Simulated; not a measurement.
**Si2Ru: the effect of functional**

Crystal: Si2Ru.

```
CELL_PARAMETERS angstrom
0.00000 2.86011 2.86011
2.86011 0.00000 2.86011
2.86011 2.86011 0.00000
ATOMIC_POSITIONS crystal
Ru 0.00000 0.00000 0.00000
Si 0.75000 0.75000 0.75000
Si 0.25000 0.25000 0.25000
```

The cell comes from a database or a generator and needn't be the stable form of this composition.

The cell isn't the ideal one: volume scaled by 1.02.

Alike in all runs:

| Quantity | Value |
| --- | --- |
| Program | unnamed code |
| Task | single point |
| Potentials or basis | built-in PAW |
| k mesh | 8 × 8 × 8 |
| Occupations | fermi-dirac, width 0.05 eV |
| Spin | no spin polarisation |

| functional | cutoff | pressure (GPa) |
| --- | --- | --- |
| LDA | 420 eV (not typed: the program's choice for these potentials) | -10.5 |
| PBEsol | 420 eV (not typed: the program's choice for these potentials) | ? |
| r2SCAN | 500 eV (not typed: the program's choice for these potentials) | -7.4 |

Q: What does the run with functional PBEsol give?

A: Pressure -8.0 GPa.

Caveats: the PAW data sets come from PBE, with cores solved anew for the run's functional, which leaves a small shift of forces and pressure.

Wall time of the runs with 3 atoms in the input: LDA single point, 1.8 s; PBEsol single point, 1.9 s; r2SCAN single point, 4.1 s. They ran on one thread of Intel Xeon at 2.3 GHz. This isn't a like-for-like benchmark. The hosts were shared with other jobs. The program was a development build.
